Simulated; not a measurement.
# GeNH (singlet): one geometry, many settings at a displaced geometry (v1), part 2 of 2

Gaussian basis; the settings change from run to run. The steps go on from the part before.

### Step 4. CCSD(T) on UHF/aug-cc-pVDZ

File in.yaml:

```yaml
crystal:
  periodic: [false, false, false]
  atoms:
    - {symbol: Ge, position_ang: [-0.015433, -0.009008, 1.452141]}
    - {symbol: N, position_ang: [-0.016266, -0.025151, -0.203423]}
    - {symbol: H, position_ang: [0.031698, 0.034159, -1.248718]}
basis:
  gaussian: {orbitals: aug-cc-pVDZ}
magnetization: {spin_polarized: true, initial_magnetization: 0}
correlation: {method: ccsd_t, electrons: outside_noble_gas, diis_vectors: 4}
```

The run is started by

```
$ dft run in.yaml --threads 1 --pin off --events-out ev --progress --plain --max-ram 2393MiB
```

Standard output:

```text
Functional definition: HF
  name "HF"
  cite "Fock, Z. Phys. 61, 126 (1930) doi:10.1007/BF01340294"
  parent pbe
  exchange = exact_x
  correlation = 0
722 factors; integrals over basis functions are off by at most 1.4e-3 eV
mean field evaluation 1: about -57964.3593 eV, gradient 3.3e1 eV
mean field evaluation 2: about -57964.3705 eV, gradient 3.3e1 eV
mean field evaluation 4: about -57969.4587 eV, gradient 2.6e0 eV
mean field evaluation 8: about -57969.5169 eV, gradient 1.2e-1 eV
mean field evaluation 16: about -57969.5116 eV, gradient 7.9e-1 eV
mean field evaluation 32: about -57969.4985 eV, gradient 4.9e-1 eV
mean field evaluation 64: about -57969.2467 eV, gradient 1.7e0 eV
mean field evaluation 96: about -57969.4274 eV, gradient 7.6e-1 eV
mean field evaluation 128: about -57963.0574 eV, gradient 4.8e-2 eV
mean field evaluation 160: about -57966.8396 eV, gradient 1.0e0 eV
mean field evaluation 192: about -57962.6690 eV, gradient 1.5e1 eV
mean field evaluation 224: about -57966.8748 eV, gradient 1.5e-1 eV
mean field evaluation 256: about -57963.4505 eV, gradient 8.1e0 eV
mean field evaluation 288: about -57963.6877 eV, gradient 1.1e0 eV
mean field evaluation 320: about -57963.3055 eV, gradient 5.9e0 eV
mean field evaluation 352: about -57963.1867 eV, gradient 2.3e0 eV
mean field evaluation 384: about -57962.7975 eV, gradient 1.7e1 eV
mean field evaluation 416: about -57966.8759 eV, gradient 4.0e-3 eV
mean field evaluation 448: about -57964.8136 eV, gradient 1.4e1 eV
mean field -57969.52050032 eV, -2130.3405852345 hartree, gradient 3.8e-6 eV, S^2 0.089627; 10 other end points of the search recorded, 0 dependent functions left out
determinant -57969.52050032 eV, -2130.3405852345 hartree, with singles and doubles -57977.15113817 eV, -2130.6210060032 hartree
determinant -57966.88290540 eV, -2130.2436554090 hartree, with singles and doubles -57973.03204159 eV, -2130.4696319960 hartree
determinant -57966.87593113 eV, -2130.2433991094 hartree, with singles and doubles -57973.02590898 eV, -2130.4694066266 hartree
determinant -57969.51711851 eV, -2130.3404609552 hartree, with singles and doubles -57977.16309524 eV, -2130.6214454174 hartree
determinant -57969.52050032 eV, -2130.3405852345 hartree, with singles and doubles -57977.15025345 eV, -2130.6209734904 hartree
determinant -57969.51711851 eV, -2130.3404609552 hartree, with singles and doubles -57977.15475355 eV, -2130.6211388660 hartree
15 core orbitals not correlated: weight in the atoms' cores, before any rotation towards them, 0.995 or more for the frozen orbitals, at most 0.003 for the correlated occupied ones
reference -57969.51711851 eV, -2130.3404609552 hartree; 5, 5 occupied and 48, 48 virtual orbitals, 722 factors
second order -7.45676568 eV of doubles, -0.00000000 eV of singles
cycle   1  -7.63763509 eV  change   -4.4e-8 eV  update   2.5e-6
perturbative correction -0.40568090 eV, -0.0149084981 hartree
Total energy: -57977.56043450 eV, -2130.6360473658 hartree
```

Wall time 16 s (1 thread of Arm Neoverse V1, shared host).

From the report: ⟨S²⟩ of the determinant 0.000 (pure singlet: 0.00); correlation -8.0433 eV; T1 0.026; largest double amplitude 0.04.

### Step 5. CCSD on RHF/STO-3G

File in.yaml:

```yaml
crystal:
  periodic: [false, false, false]
  atoms:
    - {symbol: Ge, position_ang: [-0.015433, -0.009008, 1.452141]}
    - {symbol: N, position_ang: [-0.016266, -0.025151, -0.203423]}
    - {symbol: H, position_ang: [0.031698, 0.034159, -1.248718]}
basis:
  gaussian: {orbitals: STO-3G, point_charges: [{charge: 1.00, position_ang: [3.049, -0.871, -0.409]}]}
magnetization: {spin_polarized: false}
correlation: {method: ccsd, electrons: outside_noble_gas, diis_vectors: 1}
```

Launched as before.

Standard output:

```text
Functional definition: HF
  name "HF"
  cite "Fock, Z. Phys. 61, 126 (1930) doi:10.1007/BF01340294"
  parent pbe
  exchange = exact_x
  correlation = 0
255 factors; integrals over basis functions are off by at most 2.8e-5 eV
mean field evaluation 1: about -57304.8258 eV, gradient 2.8e1 eV
mean field evaluation 2: about -57304.8499 eV, gradient 2.8e1 eV
mean field evaluation 4: about -57307.7114 eV, gradient 1.7e0 eV
mean field evaluation 8: about -57307.7261 eV, gradient 1.9e-2 eV
mean field evaluation 16: about -57307.7014 eV, gradient 3.4e-1 eV
mean field -57307.72614075 eV, -2106.0200911006 hartree, gradient 1.2e-6 eV, S^2 0.000000; 0 other end points of the search recorded, 0 dependent functions left out; unrestricted orbitals would lower it
15 core orbitals not correlated, not the lowest: weight in the atoms' cores, before any rotation towards them, 0.543 or more for the frozen orbitals, at most 0.399 for the correlated occupied ones
reference -57307.72614075 eV, -2106.0200911006 hartree; 5, 5 occupied and 4, 4 virtual orbitals, 255 factors
second order -3.89767940 eV of doubles, -0.00000000 eV of singles
cycle   1  -3.32591950 eV  change    5.7e-1 eV  update   1.9e-1
cycle   2  -3.77594109 eV  change   -4.5e-1 eV  update   8.0e-2
cycle   3  -3.80683985 eV  change   -3.1e-2 eV  update   2.6e-2
cycle   4  -3.86812453 eV  change   -6.1e-2 eV  update   1.3e-2
cycle   5  -3.87037584 eV  change   -2.3e-3 eV  update   5.5e-3
cycle   6  -3.87711156 eV  change   -6.7e-3 eV  update   2.1e-3
cycle   7  -3.87677554 eV  change    3.4e-4 eV  update   1.0e-3
cycle   8  -3.87819428 eV  change   -1.4e-3 eV  update   4.6e-4
cycle   9  -3.87806370 eV  change    1.3e-4 eV  update   2.1e-4
cycle  10  -3.87842190 eV  change   -3.6e-4 eV  update   8.0e-5
cycle  11  -3.87840248 eV  change    1.9e-5 eV  update   4.2e-5
cycle  12  -3.87846705 eV  change   -6.5e-5 eV  update   2.0e-5
cycle  13  -3.87845944 eV  change    7.6e-6 eV  update   9.9e-6
cycle  14  -3.87847775 eV  change   -1.8e-5 eV  update   4.2e-6
cycle  15  -3.87847525 eV  change    2.5e-6 eV  update   2.4e-6
WARN: the results are in doubt because among natural orbitals full CI differs from the method by -0.280 eV
Total energy: -57311.60461600 eV, -2106.1626224371 hartree
In doubt: among natural orbitals full CI differs from the method by -0.280 eV
```

Run time: 0.24 s. Hardware: 1 thread of Arm Neoverse V1, shared host.

From the report: correlation -3.8785 eV; T1 0.038; largest double amplitude 0.15. Mind the lines of doubt at the end of the log.

### Step 6. CCSDT(Q)/STO-3G

File in.yaml:

```yaml
crystal:
  periodic: [false, false, false]
  atoms:
    - {symbol: Ge, position_ang: [-0.015433, -0.009008, 1.452141]}
    - {symbol: N, position_ang: [-0.016266, -0.025151, -0.203423]}
    - {symbol: H, position_ang: [0.031698, 0.034159, -1.248718]}
basis:
  gaussian: {orbitals: STO-3G}
magnetization: {spin_polarized: true, initial_magnetization: 0}
hamiltonian: {xc: {name: PBE}}
correlation: {method: ccsdt_q, electrons: valence}
scf: {lower_state_search: light}
```

Launched as before.

Standard output:

```text
Functional definition: PBE
  name "PBE"
  cite "Perdew, Burke & Ernzerhof, Phys. Rev. Lett. 77, 3865 (1996) doi:10.1103/PhysRevLett.77.3865"
  parent pbe
  parameter kappa = 0.804
  parameter beta = 0.06672455060314922
  exchange = pbe_x(kappa = kappa, mu = beta*pi^2/3)
  correlation = pbe_c(beta = beta)
313 factors; integrals over basis functions are off by at most 4.1e-8 eV
mean field evaluation 1: about -57097.1013 eV, gradient 1.7e2 eV
mean field evaluation 2: about -57097.0822 eV, gradient 1.7e2 eV
mean field evaluation 4: about -57219.7957 eV, gradient 6.0e1 eV
mean field evaluation 8: about -57329.8716 eV, gradient 4.6e1 eV
mean field evaluation 16: about -57340.0589 eV, gradient 7.5e-3 eV
mean field evaluation 32: about -57300.5780 eV, gradient 7.5e1 eV
mean field evaluation 64: about -57324.8427 eV, gradient 2.7e1 eV
mean field -57340.05888696 eV, -2107.2082976080 hartree, gradient 1.8e-6 eV, S^2 0.000000; 1 other end points of the search recorded, 0 dependent functions left out
10 core orbitals not correlated: weight in the atoms' cores, before any rotation towards them, 1.000 or more for the frozen orbitals, at most 0.000 for the correlated occupied ones
reference -57306.17028590 eV, -2105.9629144897 hartree; 10, 10 occupied and 4, 4 virtual orbitals, 313 factors
second order -4.85181021 eV of doubles, -1.03451671 eV of singles
cycle   1  -4.42984231 eV  change     1.4e0 eV  update   2.3e-1
cycle   2  -5.31818814 eV  change   -8.9e-1 eV  update   2.1e-1
cycle   3  -5.71916854 eV  change   -4.0e-1 eV  update   3.7e-2
cycle   4  -5.73856301 eV  change   -1.9e-2 eV  update   1.4e-2
cycle   5  -5.73259207 eV  change    6.0e-3 eV  update   6.3e-3
cycle   6  -5.73497474 eV  change   -2.4e-3 eV  update   3.0e-3
cycle   7  -5.73616391 eV  change   -1.2e-3 eV  update   7.3e-4
cycle   8  -5.73574555 eV  change    4.2e-4 eV  update   3.3e-4
cycle   9  -5.73575612 eV  change   -1.1e-5 eV  update   1.6e-4
cycle  10  -5.73592542 eV  change   -1.7e-4 eV  update   7.4e-5
cycle  11  -5.73583894 eV  change    8.6e-5 eV  update   3.6e-5
cycle  12  -5.73582859 eV  change    1.0e-5 eV  update   1.3e-5
cycle  13  -5.73582100 eV  change    7.6e-6 eV  update   6.5e-6
cycle  14  -5.73582710 eV  change   -6.1e-6 eV  update   1.9e-6
cycle  15  -5.73582930 eV  change   -2.2e-6 eV  update   1.1e-6
cycle  16  -5.73582998 eV  change   -6.9e-7 eV  update   4.1e-7
perturbative correction 0.00817818 eV, 0.0003005424 hartree
Total energy: -57311.89793771 eV, -2106.1734018113 hartree
```

It took 8 s on 1 thread of Arm Neoverse V1, shared host; peak memory 0.27 GiB.

From the report: ⟨S²⟩ of the determinant 0.000 (pure singlet: 0.00); correlation -5.7277 eV; T1 0.040; largest double amplitude 0.17. The orbitals are Kohn-Sham ones, so correlation energy and T1 don't compare with those on Hartree-Fock orbitals.

### Step 7. CCSDTQ on RHF/STO-3G

File in.yaml:

```yaml
crystal:
  periodic: [false, false, false]
  atoms:
    - {symbol: Ge, position_ang: [-0.015433, -0.009008, 1.452141]}
    - {symbol: N, position_ang: [-0.016266, -0.025151, -0.203423]}
    - {symbol: H, position_ang: [0.031698, 0.034159, -1.248718]}
basis:
  gaussian: {orbitals: STO-3G}
magnetization: {spin_polarized: false}
correlation: {method: ccsdtq, electrons: all}
```

Same command.

Standard output:

```text
Functional definition: HF
  name "HF"
  cite "Fock, Z. Phys. 61, 126 (1930) doi:10.1007/BF01340294"
  parent pbe
  exchange = exact_x
  correlation = 0
313 factors; integrals over basis functions are off by at most 4.1e-8 eV
mean field evaluation 1: about -57305.1476 eV, gradient 2.6e1 eV
mean field evaluation 2: about -57305.1750 eV, gradient 2.6e1 eV
mean field evaluation 4: about -57307.5928 eV, gradient 1.6e0 eV
mean field evaluation 8: about -57307.6065 eV, gradient 2.0e-2 eV
mean field evaluation 16: about -57307.5775 eV, gradient 3.1e-1 eV
mean field -57307.60645673 eV, -2106.0156927940 hartree, gradient 1.3e-6 eV, S^2 0.000000; 0 other end points of the search recorded, 0 dependent functions left out; unrestricted orbitals would lower it
reference -57307.60645673 eV, -2106.0156927940 hartree; 20, 20 occupied and 4, 4 virtual orbitals, 313 factors
second order -4.12794036 eV of doubles, -0.00000000 eV of singles
cycle   1  -3.46009234 eV  change    6.7e-1 eV  update   2.2e-1
cycle   2  -4.16108265 eV  change   -7.0e-1 eV  update   1.9e-1
cycle   3  -4.36064703 eV  change   -2.0e-1 eV  update   2.9e-2
cycle   4  -4.37784215 eV  change   -1.7e-2 eV  update   1.0e-2
cycle   5  -4.39968791 eV  change   -2.2e-2 eV  update   4.8e-3
cycle   6  -4.39693884 eV  change    2.7e-3 eV  update   1.8e-3
cycle   7  -4.39662313 eV  change    3.2e-4 eV  update   1.1e-3
cycle   8  -4.39734804 eV  change   -7.2e-4 eV  update   1.4e-3
cycle   9  -4.39754321 eV  change   -2.0e-4 eV  update   1.0e-3
cycle  10  -4.39727887 eV  change    2.6e-4 eV  update   1.9e-4
cycle  11  -4.39725753 eV  change    2.1e-5 eV  update   1.3e-4
cycle  12  -4.39724221 eV  change    1.5e-5 eV  update   1.7e-4
cycle  13  -4.39722708 eV  change    1.5e-5 eV  update   3.9e-5
cycle  14  -4.39722214 eV  change    4.9e-6 eV  update   1.6e-5
cycle  15  -4.39722525 eV  change   -3.1e-6 eV  update   1.4e-5
cycle  16  -4.39722458 eV  change    6.6e-7 eV  update   1.0e-5
cycle  17  -4.39722401 eV  change    5.8e-7 eV  update   7.1e-6
cycle  18  -4.39722398 eV  change    2.6e-8 eV  update   6.0e-6
cycle  19  -4.39722371 eV  change    2.7e-7 eV  update   5.3e-6
cycle  20  -4.39722351 eV  change    2.0e-7 eV  update   4.5e-7
Total energy: -57312.00368024 eV, -2106.1772877776 hartree
```

Run time: 2 min. Hardware: 1 thread of Arm Neoverse V1, shared host; peak memory 0.71 GiB.

From the report: correlation -4.3972 eV; T1 0.013; largest double amplitude 0.17.

### Step 8. All runs side by side

 † marks a result that the program doubts.

```tsv
level	correlated	functions	energy (eV)	time
CCSD on UHF/6-31G	outside noble gas	40	-57965.6135	6.5 s
CCSDT(Q) on UHF/6-31G	outside noble gas	40	-57965.9191	12 s
CCSD(T) on UHF/aug-cc-pVDZ	outside noble gas	68	-57977.5604	16 s
CCSD on RHF/STO-3G (beside a point charge) †	outside noble gas	24	-57311.6046	0.24 s
CCSDT(Q)/STO-3G (on PBE orbitals)	valence	24	-57311.8979	8 s
CCSDTQ on RHF/STO-3G	all	24	-57312.0037	2 min
```

### Step 9. Results

This closing draws on all 2 parts.

| quantity | value |
| --- | --- |
| runs | 6 |
| quickest | CCSD on RHF/STO-3G (beside a point charge) †, 0.24 s |
| slowest | CCSDTQ on RHF/STO-3G, 2 min |

Total energies in different bases, with other cores or another treatment of relativity can't be set against each other. CCSDTQ on RHF/STO-3G took 490 times as long as CCSD on RHF/STO-3G (beside a point charge) †; the jobs differ in more than the method.
